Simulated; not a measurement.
# C4H6O2S: one molecule under many settings, part 2 of 2

Gaussian basis; the settings change from run to run.

## Step 7: B2PLYP/def2-TZVPP

Options: density fitting with cc-pVTZ-jkfit, the search for lower states set to off.

File in.yaml:

```yaml
crystal:
  periodic: [false, false, false]
  atoms:
    - {symbol: O, position_ang: [-0.943646, 0.074831, -2.305880]}
    - {symbol: S, position_ang: [0.099861, -0.316864, -1.398586]}
    - {symbol: O, position_ang: [1.301973, -0.901834, -1.926057]}
    - {symbol: C, position_ang: [-0.557132, -1.333789, -0.130271]}
    - {symbol: C, position_ang: [-0.505168, -0.749665, 1.054550]}
    - {symbol: C, position_ang: [0.082122, 0.628596, 1.118423]}
    - {symbol: C, position_ang: [0.505089, 1.046330, -0.289302]}
    - {symbol: H, position_ang: [-0.939709, -2.313072, -0.381345]}
    - {symbol: H, position_ang: [-0.865547, -1.224316, 1.960750]}
    - {symbol: H, position_ang: [0.932882, 0.635851, 1.805668]}
    - {symbol: H, position_ang: [-0.652940, 1.323997, 1.533493]}
    - {symbol: H, position_ang: [1.576701, 1.213248, -0.382911]}
    - {symbol: H, position_ang: [-0.034485, 1.916677, -0.658524]}
basis:
  gaussian: {orbitals: def2-TZVPP, fitting: {mean_field: cc-pVTZ-jkfit}}
hamiltonian: {xc: {name: B2PLYP}}
scf: {lower_state_search: off}
```

On the command line:

```bash
> dft run in.yaml --threads 2 --pin off --events-out ev --progress --plain --max-ram 31744MiB --backend cuda --devices 0, --max-vram 18GiB
```

The program printed, cut to the lines that bear on the results:

```text
Functional definition: B2PLYP
  name "B2PLYP"
  cite "Grimme, J. Chem. Phys. 124, 034108 (2006) doi:10.1063/1.2148954"
  cite "Becke, Phys. Rev. A 38, 3098 (1988) doi:10.1103/PhysRevA.38.3098"
  cite "Lee, Yang & Parr, Phys. Rev. B 37, 785 (1988) doi:10.1103/PhysRevB.37.785"
[...]
775 factors; integrals over basis functions are off by at most 1.3e0 eV
[...]
mean field -19156.24145892 eV, -703.9788890483 hartree, gradient 4.8e-6 eV, S^2 0.000000; 0 other end points of the search recorded, 0 dependent functions left out
11 core orbitals not correlated: weight in the atoms' cores, before any rotation towards them, 1.000 or more for the frozen orbitals, at most 0.000 for the correlated occupied ones
reference -19156.24163124 eV, -703.9788953810 hartree; 20, 20 occupied and 281, 281 virtual orbitals, 775 factors
second order -43.50669629 eV of doubles, -0.00000000 eV of singles
Total energy: -19167.98843923 eV, -704.4105826126 hartree
Checks for a lower state left out: stability, starts, cluster_reference, orbital_swaps, neighbouring_geometries, increment
```

It took 2.3 s on 1 × H100 (card shared with other runs) with 2 threads of AMD EPYC 7R13, shared host; peak host memory 1.1 GiB.

## Step 8: B2GP-PLYP/aug-pcseg-2

This run has unrestricted orbitals.

Edit in.yaml of step 7 so:

```diff
@@ -17,4 +17,5 @@
 basis:
-  gaussian: {orbitals: def2-TZVPP, fitting: {mean_field: cc-pVTZ-jkfit}}
-hamiltonian: {xc: {name: B2PLYP}}
-scf: {lower_state_search: off}
+  gaussian: {orbitals: aug-pcseg-2}
+magnetization: {spin_polarized: true, initial_magnetization: 0}
+hamiltonian: {xc: {name: B2GP-PLYP}}
+output: {forces: true}
```

Same command.

The program printed, cut to the lines that bear on the results:

```text
Functional definition: B2GP-PLYP
  name "B2GP-PLYP"
  cite "Karton, Tarnopolsky, Lamère, Schatz & Martin, J. Phys. Chem. A 112, 12868 (2008) doi:10.1021/jp801805p"
  cite "Becke, Phys. Rev. A 38, 3098 (1988) doi:10.1103/PhysRevA.38.3098"
  cite "Lee, Yang & Parr, Phys. Rev. B 37, 785 (1988) doi:10.1103/PhysRevB.37.785"
[...]
2863 factors; integrals over basis functions are off by at most 1.1e-3 eV
[...]
mean field -19150.20159175 eV, -703.7569280239 hartree, gradient 2.7e-6 eV, S^2 0.000000; 0 other end points of the search recorded, 1 dependent functions left out
11 core orbitals not correlated: weight in the atoms' cores, before any rotation towards them, 1.000 or more for the frozen orbitals, at most 0.000 for the correlated occupied ones
reference -19150.20175400 eV, -703.7569339867 hartree; 20, 20 occupied and 432, 432 virtual orbitals, 2863 factors
[...]
Atom 3 at    -0.557132    -1.333789    -0.130271 Å, force    -0.107277    -0.286151    -0.099900 eV/Å
Atom 4 at    -0.505168    -0.749665     1.054550 Å, force    -0.108832    -0.133643     0.299151 eV/Å
Atom 5 at     0.082122     0.628596     1.118423 Å, force     0.033898     0.202383     0.313956 eV/Å
Atom 6 at     0.505089     1.046330    -0.289302 Å, force     0.138635     0.273312    -0.113429 eV/Å
Atom 7 at    -0.939709    -2.313072    -0.381345 Å, force     0.062838     0.163933     0.049551 eV/Å
Atom 8 at    -0.865547    -1.224316     1.960750 Å, force     0.061745     0.076786    -0.166865 eV/Å
Atom 9 at     0.932882     0.635851     1.805668 Å, force    -0.137618    -0.002762    -0.124881 eV/Å
Atom 10 at    -0.652940     1.323997     1.533493 Å, force     0.121584    -0.115260    -0.080486 eV/Å
Atom 11 at     1.576701     1.213248    -0.382911 Å, force    -0.169729    -0.029224     0.016365 eV/Å
Atom 12 at    -0.034485     1.916677    -0.658524 Å, force     0.083197    -0.139484     0.059519 eV/Å
Dipole moment:    -0.095255     0.213220     1.108979 e Å
```

Wall time 15 s (1 × H100 (card shared with other runs) with 2 threads of AMD EPYC 7R13, shared host); peak host memory 4.3 GiB.

Largest force 0.456 eV/Å, dipole 5.44 D, ⟨S²⟩ 0.000.

## Step 9: B2PLYP/def2-TZVPD

Options: multiplicity 3, a grid of angular degree 11, relativity set to none.

Edit in.yaml of step 8 so:

```diff
@@ -17,5 +17,5 @@
 basis:
-  gaussian: {orbitals: aug-pcseg-2}
-magnetization: {spin_polarized: true, initial_magnetization: 0}
-hamiltonian: {xc: {name: B2GP-PLYP}}
+  gaussian: {orbitals: def2-TZVPD, final_grid: {core_spheres: 5, valence_spheres: 4, degree: 11}}
+magnetization: {spin_polarized: true, initial_magnetization: 2}
+hamiltonian: {xc: {name: B2PLYP}, pseudopotentials: {relativity: none}}
 output: {forces: true}
```

The command is unchanged.

The program printed, cut to the lines that bear on the results:

```text
Functional definition: B2PLYP
  name "B2PLYP"
  cite "Grimme, J. Chem. Phys. 124, 034108 (2006) doi:10.1063/1.2148954"
  cite "Becke, Phys. Rev. A 38, 3098 (1988) doi:10.1103/PhysRevA.38.3098"
  cite "Lee, Yang & Parr, Phys. Rev. B 37, 785 (1988) doi:10.1103/PhysRevB.37.785"
[...]
2176 factors; integrals over basis functions are off by at most 7.3e-4 eV
[...]
mean field -19152.10814484 eV, -703.8269925578 hartree, gradient 1.0e-5 eV, S^2 2.013792; 0 other end points of the search recorded, 0 dependent functions left out
11 core orbitals not correlated: weight in the atoms' cores, before any rotation towards them, 1.000 or more for the frozen orbitals, at most 0.000 for the correlated occupied ones
reference -19152.10827705 eV, -703.8269974164 hartree; 21, 19 occupied and 296, 298 virtual orbitals, 2176 factors
second order -41.82876034 eV of doubles, -0.00000000 eV of singles
[...]
Atom 3 at    -0.557132    -1.333789    -0.130271 Å, force    -0.080086    -3.742913    -9.078707 eV/Å
Atom 4 at    -0.505168    -0.749665     1.054550 Å, force     0.108145     3.892471     9.302155 eV/Å
Atom 5 at     0.082122     0.628596     1.118423 Å, force    -0.181952    -0.413641     0.007585 eV/Å
Atom 6 at     0.505089     1.046330    -0.289302 Å, force     0.243827     0.504944    -0.135160 eV/Å
Atom 7 at    -0.939709    -2.313072    -0.381345 Å, force     0.090109     0.165307    -0.107117 eV/Å
Atom 8 at    -0.865547    -1.224316     1.960750 Å, force     0.090375     0.169799    -0.100654 eV/Å
Atom 9 at     0.932882     0.635851     1.805668 Å, force     0.070311     0.088585     0.066282 eV/Å
Atom 10 at    -0.652940     1.323997     1.533493 Å, force    -0.001051     0.120556     0.054025 eV/Å
Atom 11 at     1.576701     1.213248    -0.382911 Å, force    -0.089343    -0.058891    -0.036259 eV/Å
Atom 12 at    -0.034485     1.916677    -0.658524 Å, force     0.024444    -0.110454    -0.016903 eV/Å
Dipole moment:    -0.069023     0.215814     0.961268 e Å
```

It took 4.9 s on 1 × H100 (card shared with other runs) with 2 threads of AMD EPYC 7R13, shared host; peak host memory 2.3 GiB.

Largest force 10.084 eV/Å, dipole 4.74 D, ⟨S²⟩ 2.014.

## Step 10: LC-wPBE/def2-mTZVPP

This run has charge -1, multiplicity 2.

Edit in.yaml of step 9 so:

```diff
@@ -17,5 +17,6 @@
 basis:
-  gaussian: {orbitals: def2-TZVPD, final_grid: {core_spheres: 5, valence_spheres: 4, degree: 11}}
-magnetization: {spin_polarized: true, initial_magnetization: 2}
-hamiltonian: {xc: {name: B2PLYP}, pseudopotentials: {relativity: none}}
+  gaussian: {orbitals: def2-mTZVPP}
+total_charge: -1
+magnetization: {spin_polarized: true, initial_magnetization: 1}
+hamiltonian: {xc: {name: LC-wPBE}}
 output: {forces: true}
```

On the command line:

```bash
> dft run in.yaml --threads 2 --pin off --events-out ev --progress --plain --max-ram 31744MiB --backend cpu
```

The program printed, cut to the lines that bear on the results:

```text
Functional definition: LC-wPBE
  name "LC-wPBE"
  cite "Vydrov & Scuseria, J. Chem. Phys. 125, 234109 (2006) doi:10.1063/1.2409292"
  cite "Heyd & Scuseria, J. Chem. Phys. 120, 7274 (2004) doi:10.1063/1.1668634"
  cite "Ernzerhof & Perdew, J. Chem. Phys. 109, 3313 (1998) doi:10.1063/1.476928"
  cite "Perdew, Burke & Ernzerhof, Phys. Rev. Lett. 77, 3865 (1996) doi:10.1103/PhysRevLett.77.3865"
  parent pbe
[...]
1634 factors; their error is unknown
559 factors; integrals over basis functions are off by at most 1.8e-5 eV
[...]
mean field -19166.70380922 eV, -704.3633733304 hartree, gradient 5.3e-5 eV, S^2 0.753898; 0 other end points of the search recorded, 0 dependent functions left out
[...]
reference -19166.70380923 eV, -704.3633733306 hartree; 32, 31 occupied and 149, 150 virtual orbitals, 1634 factors
Total energy: -19166.70380923 eV, -704.3633733306 hartree
[...]
Atom 3 at    -0.557132    -1.333789    -0.130271 Å, force     0.298077    -1.335940    -5.151140 eV/Å
Atom 4 at    -0.505168    -0.749665     1.054550 Å, force    -0.073210     1.725814     4.846803 eV/Å
Atom 5 at     0.082122     0.628596     1.118423 Å, force    -0.178679    -0.279371     0.325015 eV/Å
Atom 6 at     0.505089     1.046330    -0.289302 Å, force     0.129760     0.298518     0.000907 eV/Å
Atom 7 at    -0.939709    -2.313072    -0.381345 Å, force     0.079464     0.106222    -0.193465 eV/Å
Atom 8 at    -0.865547    -1.224316     1.960750 Å, force     0.044936     0.120862     0.043747 eV/Å
Atom 9 at     0.932882     0.635851     1.805668 Å, force     0.264371     0.275236    -0.029240 eV/Å
Atom 10 at    -0.652940     1.323997     1.533493 Å, force     0.034518     0.376321    -0.069417 eV/Å
Atom 11 at     1.576701     1.213248    -0.382911 Å, force     0.038998     0.032965    -0.012801 eV/Å
Atom 12 at    -0.034485     1.916677    -0.658524 Å, force     0.002675     0.049698    -0.018704 eV/Å
Dipole moment:     0.209715     0.616269     0.344258 e Å
```

Wall time 7.5 s (2 threads of AMD EPYC 7R13, shared host); peak memory 0.52 GiB.

Largest force 5.748 eV/Å, ⟨S²⟩ 0.754.

## Step 11: The runs in one table

```tsv
level	charge	multiplicity	geometry	functions	energy (eV)	time
wPBEh/x2c-TZVPPall	0	3	relaxed	312	-19195.899	2.7 s
B3LYP5/6-31G*	0	1	relaxed	121	-19166.298	2.4 s
RPBE/def2-SVPD	0	1	relaxed	201	-19165.137	3.4 s
PBE0-DH/ANO-RCC-VTZP	0	1	shaken	298	-19198.223	12 s
r2SCANh/aug-pcseg-2	0	1	shaken	464	-19159.184	3.5 s
B2PLYP/def2-TZVPP	0	1	relaxed	312	-19167.988	2.3 s
B2GP-PLYP/aug-pcseg-2	0	1	relaxed	464	-19164.998	15 s
B2PLYP/def2-TZVPD	0	3	relaxed	328	-19163.402	4.9 s
LC-wPBE/def2-mTZVPP	-1	2	relaxed	181	-19166.704	7.5 s
```

## Step 12: Results

This closing draws on all 2 parts.

| quantity | value |
| --- | --- |
| runs | 9 |
| quickest | B2PLYP/def2-TZVPP, 2.3 s |
| slowest | B2GP-PLYP/aug-pcseg-2, 15 s |
| spread of total energies, same state and geometry | 3.0 eV |
| dipole, same state and geometry | 5.39 to 5.44 D |

In words: B2GP-PLYP/aug-pcseg-2 took 7 times as long as B2PLYP/def2-TZVPP. The jobs differ in tasks and options as well as level. At the PBE0-D4/def2-TZVP geometry and in the same state, runs without warnings or point charges leave forces up to 2.24 eV/Å (B3LYP5/6-31G*), against 54.9 eV/Å where the atoms were moved.
